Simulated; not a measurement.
# CH3Ga (triplet): correlated methods under varied settings at distance C1–Ga2 = 1.956 Å

Aim: run CH3Ga (triplet) at one geometry under a spread of methods and options, and see what each costs and gives.

Computed with an electronic-structure code, Gaussian basis. Level: the settings change from run to run.

24 further runs of the same task are left out: 4 for a known fault of the program, 1 for a mislabelled method, 15 that didn't finish, 4 set aside as unsound or not needed.

## Step 1: What is computed

The geometry derives from a PBE0/def2-TZVP stationary point (not a proven minimum). One bond is set to the value named and the two fragments are kept rigid. No spin-orbit coupling is included. The filled d shell of Ga may be among the frozen orbitals whatever the setting's name suggests; the logs give the count.

5 atoms, charge 0, spin multiplicity 3.

Atoms are counted from 1 here; the program's logs count them from 0.

Bond lengths: C1–Ga2 1.956 Å, C1–H3 1.090 Å, C1–H4 1.087 Å, Ga2–H5 1.596 Å. Angles: Ga2–C1–H3 122.8°, Ga2–C1–H4 123.5°, H3–C1–H4 113.7°, C1–Ga2–H5 119.5°.

## Step 2: BCCD(T) on ROHF/STO-3G

Contents of in.yaml:

```yaml
crystal:
  periodic: [false, false, false]
  atoms:
    - {symbol: C, position_ang: [0.000000, 0.082980, 1.625733]}
    - {symbol: Ga, position_ang: [0.000000, -0.036718, -0.326926]}
    - {symbol: H, position_ang: [0.000000, 1.033629, 2.158538]}
    - {symbol: H, position_ang: [0.000000, -0.785147, 2.279606]}
    - {symbol: H, position_ang: [0.000000, 1.302631, -1.195794]}
basis:
  gaussian: {orbitals: STO-3G}
magnetization: {spin_polarized: false, initial_magnetization: 2}
correlation: {method: bccd_t, electrons: outside_noble_gas, diis_vectors: 4}
scf: {lower_state_search: off}
```

The run is started by

```console
dft run in.yaml --threads 1 --pin off --events-out ev --progress --plain --max-ram 2393MiB
```

Standard output (excerpt; [...] marks lines left out):

```text
Functional definition: HF
  name "HF"
  cite "Fock, Z. Phys. 61, 126 (1930) doi:10.1007/BF01340294"
  parent pbe
[...]
281 factors; integrals over basis functions are off by at most 8.9e-5 eV
[...]
mean field -52790.96370963 eV, -1940.0321333286 hartree, gradient 1.2e-6 eV, S^2 2.000000; 0 other end points of the search recorded, 0 dependent functions left out
15 core orbitals not correlated: weight in the atoms' cores, before any rotation towards them, 0.193 or more for the frozen orbitals, at most 0.350 for the correlated occupied ones
reference -52790.96370963 eV, -1940.0321333286 hartree; 6, 4 occupied and 5, 7 virtual orbitals, 281 factors
second order -1.53147062 eV of doubles, -0.03800598 eV of singles
cycle   1  -1.99153925 eV  change   -4.2e-1 eV  update   6.3e-2
[...]
cycle  11  -2.22953802 eV  change    4.1e-6 eV  update   3.0e-6
perturbative correction -0.02724067 eV, -0.0010010762 hartree
Total energy: -52793.22048833 eV, -1940.1150684159 hartree
Checks for a lower state left out: stability, starts, cluster_reference, orbital_swaps, neighbouring_geometries, increment
```

Wall time 0.85 s (1 thread of Intel Xeon Platinum 8488C, shared host).

From the report: correlation -2.2568 eV; largest double amplitude 0.07.

## Step 3: CASCI(10,7)/6-31G

in.yaml, as its differences from that of step 2:

```diff
@@ -9,5 +9,5 @@
 basis:
-  gaussian: {orbitals: STO-3G}
+  gaussian: {orbitals: 6-31G}
 magnetization: {spin_polarized: false, initial_magnetization: 2}
-correlation: {method: bccd_t, electrons: outside_noble_gas, diis_vectors: 4}
-scf: {lower_state_search: off}
+hamiltonian: {pseudopotentials: {relativity: none}}
+correlation: {active_space: {window: {electrons: 10, orbitals: 7}, fixed_orbitals: true}}
```

Same command.

Standard output:

```text
Functional definition: HF
  name "HF"
  cite "Fock, Z. Phys. 61, 126 (1930) doi:10.1007/BF01340294"
  parent pbe
  exchange = exact_x
  correlation = 0
474 factors; integrals over basis functions are off by at most 5.8e-4 eV
mean field evaluation 1: about -53399.5779 eV, gradient 1.3e1 eV
mean field evaluation 2: about -53399.5993 eV, gradient 1.3e1 eV
mean field evaluation 4: about -53400.5315 eV, gradient 2.3e0 eV
mean field evaluation 8: about -53400.5573 eV, gradient 1.2e-1 eV
mean field -53400.55740475 eV, -1962.4342884268 hartree, gradient 4.8e-6 eV, S^2 2.000000; 0 other end points of the search recorded, 0 dependent functions left out
reference -53400.55740475 eV, -1962.4342884268 hartree; 21, 19 occupied and 23, 25 virtual orbitals, 474 factors
state -53400.61376587 eV, -1962.4363596598 hartree
Total energy: -53400.61376587 eV, -1962.4363596598 hartree
```

It took 0.82 s on 1 thread of Intel Xeon Platinum 8488C, shared host.

From the report: 220 determinants; active occupations 2.00, 2.00, 2.00, 2.00, 1.00, 1.00, 0.00.

## Step 4: HF/6-31G

in.yaml, as its differences from that of step 3:

```diff
@@ -10,4 +10,4 @@
   gaussian: {orbitals: 6-31G}
-magnetization: {spin_polarized: false, initial_magnetization: 2}
-hamiltonian: {pseudopotentials: {relativity: none}}
-correlation: {active_space: {window: {electrons: 10, orbitals: 7}, fixed_orbitals: true}}
+magnetization: {spin_polarized: true, initial_magnetization: 2}
+hamiltonian: {xc: hf}
+output: {forces: true, orbitals: {seedname: orbitals}}
```

The command is unchanged.

Standard output (excerpt; [...] marks lines left out):

```text
Functional definition: HF
  name "HF"
  cite "Fock, Z. Phys. 61, 126 (1930) doi:10.1007/BF01340294"
  parent pbe
[...]
474 factors; integrals over basis functions are off by at most 5.8e-4 eV
[...]
mean field -53400.64232691 eV, -1962.4374092587 hartree, gradient 1.4e-5 eV, S^2 2.012134; 0 other end points of the search recorded, 0 dependent functions left out
[...]
reference -53400.64232691 eV, -1962.4374092587 hartree; 21, 19 occupied and 23, 25 virtual orbitals, 474 factors
Total energy: -53400.64232691 eV, -1962.4374092587 hartree
Atom 0 at     0.000000     0.082980     1.625733 Å, force    -0.000000     0.100533     0.513351 eV/Å
Atom 1 at     0.000000    -0.036718    -0.326926 Å, force     0.000000    -0.126762    -0.106053 eV/Å
Atom 2 at     0.000000     1.033629     2.158538 Å, force     0.000000    -0.313998    -0.180947 eV/Å
Atom 3 at     0.000000    -0.785147     2.279606 Å, force    -0.000000     0.249537    -0.202557 eV/Å
Atom 4 at     0.000000     1.302631    -1.195794 Å, force     0.000000     0.090691    -0.023794 eV/Å
Dipole moment:     0.000000    -0.075150     0.118507 e Å
```

It took 1.7 s on 1 thread of Intel Xeon Platinum 8488C, shared host.

From the report: ⟨S²⟩ of the determinant 2.012 (pure triplet: 2.00).

## Step 5: NEVPT4(SD)(4,7)/STO-3G

in.yaml, as its differences from that of step 4:

```diff
@@ -9,5 +9,5 @@
 basis:
-  gaussian: {orbitals: 6-31G}
-magnetization: {spin_polarized: true, initial_magnetization: 2}
-hamiltonian: {xc: hf}
-output: {forces: true, orbitals: {seedname: orbitals}}
+  gaussian: {orbitals: STO-3G, fitting: {mean_field: def2-universal-jkfit}}
+magnetization: {spin_polarized: false, initial_magnetization: 2}
+correlation: {method: fic_nevpt4_sd, electrons: all, active_space: {window: {electrons: 4, orbitals: 7}}}
+scf: {lower_state_search: off}
```

Launched as before.

Standard output (excerpt; [...] marks lines left out):

```text
Functional definition: HF
  name "HF"
  cite "Fock, Z. Phys. 61, 126 (1930) doi:10.1007/BF01340294"
  parent pbe
[...]
395 factors; integrals over basis functions are off by at most 1.6e-2 eV
[...]
mean field -52790.97289150 eV, -1940.0324707559 hartree, gradient 1.7e-6 eV, S^2 2.000000; 0 other end points of the search recorded, 0 dependent functions left out
reference -52790.97289150 eV, -1940.0324707559 hartree; 21, 19 occupied and 5, 7 virtual orbitals, 395 factors
state -52792.19915973 eV, -1940.0775352824 hartree
state -52792.19915973 eV, -1940.0775352824 hartree; corrected -52794.70981176 eV, -1940.1698000427 hartree
Total energy: -52794.70981176 eV, -1940.1698000427 hartree
Checks for a lower state left out: stability, starts, cluster_reference, orbital_swaps, neighbouring_geometries, increment
```

It took 5.5 s on 1 thread of Intel Xeon Platinum 8488C, shared host.

From the report: 216 determinants; active occupations 1.69, 1.00, 1.00, 0.31, 0.00, 0.00, 0.00.

## Step 6: CCSD on UHF/def2-SVP

Contents of in.yaml:

```yaml
crystal:
  periodic: [false, false, false]
  atoms:
    - {symbol: C, position_ang: [0.000000, 0.082980, 1.625733]}
    - {symbol: Ga, position_ang: [0.000000, -0.036718, -0.326926]}
    - {symbol: H, position_ang: [0.000000, 1.033629, 2.158538]}
    - {symbol: H, position_ang: [0.000000, -0.785147, 2.279606]}
    - {symbol: H, position_ang: [0.000000, 1.302631, -1.195794]}
basis:
  gaussian: {orbitals: def2-SVP}
magnetization: {spin_polarized: true, initial_magnetization: 2}
correlation: {method: ccsd, electrons: valence}
```

Launched as before.

Standard output (excerpt; [...] marks lines left out):

```text
Functional definition: HF
  name "HF"
  cite "Fock, Z. Phys. 61, 126 (1930) doi:10.1007/BF01340294"
  parent pbe
[...]
625 factors; integrals over basis functions are off by at most 1.7e-3 eV
[...]
mean field -53402.41095681 eV, -1962.5024052084 hartree, gradient 2.2e-6 eV, S^2 2.013004; 2 other end points of the search recorded, 0 dependent functions left out
determinant -53402.41095681 eV, -1962.5024052084 hartree, with singles and doubles -53411.33462094 eV, -1962.8303438167 hartree
determinant -53399.76571473 eV, -1962.4051943553 hartree, with singles and doubles -53408.80729238 eV, -1962.7374662051 hartree
10 core orbitals not correlated: weight in the atoms' cores, before any rotation towards them, 1.000 or more for the frozen orbitals, at most 0.000 for the correlated occupied ones
reference -53402.41095681 eV, -1962.5024052084 hartree; 11, 9 occupied and 40, 42 virtual orbitals, 625 factors
second order -8.47883655 eV of doubles, -0.00000000 eV of singles
cycle   1  -8.92340177 eV  change    2.6e-4 eV  update   8.0e-4
[...]
cycle   6  -8.92348181 eV  change   -7.4e-6 eV  update   1.0e-5
Total energy: -53411.33443862 eV, -1962.8303371165 hartree
```

Run time: 8.5 s. Hardware: 1 thread of Intel Xeon Platinum 8488C, shared host.

From the report: ⟨S²⟩ of the determinant 2.013 (pure triplet: 2.00); correlation -8.9235 eV; T1 0.014; largest double amplitude 0.03.

## Step 7: MP2 on UHF/cc-pVDZ

in.yaml, as its differences from that of step 6:

```diff
@@ -9,4 +9,7 @@
 basis:
-  gaussian: {orbitals: def2-SVP}
+  gaussian: {orbitals: cc-pVDZ}
 magnetization: {spin_polarized: true, initial_magnetization: 2}
-correlation: {method: ccsd, electrons: valence}
+hamiltonian: {pseudopotentials: {relativity: scalar}}
+correlation: {method: mp2, electrons: outside_noble_gas}
+accuracy: high
+output: {forces: true}
```

Launched as before.

Standard output (excerpt; [...] marks lines left out):

```text
Functional definition: HF
  name "HF"
  cite "Fock, Z. Phys. 61, 126 (1930) doi:10.1007/BF01340294"
  parent pbe
[...]
1223 factors; integrals over basis functions are off by at most 4.7e-9 eV
[...]
mean field -53818.65511566 eV, -1977.7990959058 hartree, gradient 9.0e-8 eV, S^2 2.014259; 0 other end points of the search recorded, 0 dependent functions left out
15 core orbitals not correlated: weight in the atoms' cores, before any rotation towards them, 0.995 or more for the frozen orbitals, at most 0.006 for the correlated occupied ones
reference -53818.65511566 eV, -1977.7990959058 hartree; 6, 4 occupied and 35, 37 virtual orbitals, 1223 factors
second order -4.47565814 eV of doubles, -0.00000000 eV of singles
[...]
Total energy: -53823.13077380 eV, -1977.9635733087 hartree
Relativity: scalar
Atom 0 at     0.000000     0.082980     1.625733 Å, force     0.000000     0.029250    -0.249454 eV/Å
Atom 1 at     0.000000    -0.036718    -0.326926 Å, force    -0.000000     0.007137    -0.235162 eV/Å
Atom 2 at     0.000000     1.033629     2.158538 Å, force    -0.000000     0.317951     0.200587 eV/Å
Atom 3 at     0.000000    -0.785147     2.279606 Å, force     0.000000    -0.318487     0.247575 eV/Å
Atom 4 at     0.000000     1.302631    -1.195794 Å, force     0.000000    -0.035850     0.036454 eV/Å
Dipole moment:     0.000000    -0.041460     0.165237 e Å
```

Run time: 7.5 s. Hardware: 1 thread of Intel Xeon Platinum 8488C, shared host.

From the report: ⟨S²⟩ of the determinant 2.014 (pure triplet: 2.00).

## Step 8: All runs side by side

| level | correlated | functions | energy (eV) | time |
| --- | --- | --- | --- | --- |
| BCCD(T) on ROHF/STO-3G | outside noble gas | 26 | -52793.2205 | 0.85 s |
| CASCI(10,7)/6-31G |  | 44 | -53400.6138 | 0.82 s |
| HF/6-31G |  | 44 | -53400.6423 | 1.7 s |
| NEVPT4(SD)(4,7)/STO-3G | all | 26 | -52794.7098 | 5.5 s |
| CCSD on UHF/def2-SVP | valence | 61 | -53411.3344 | 8.5 s |
| MP2 on UHF/cc-pVDZ (relativity set) | outside noble gas | 56 | -53823.1308 | 7.5 s |

## Step 9: Outcome

```
quantity                        value
    runs                            6
quickest    CASCI(10,7)/6-31G, 0.82 s
 slowest  CCSD on UHF/def2-SVP, 8.5 s
```

In words: Total energies in different bases, with other cores or another treatment of relativity can't be set against each other. CCSD on UHF/def2-SVP took 10 times as long as CASCI(10,7)/6-31G; the jobs differ in more than the method.
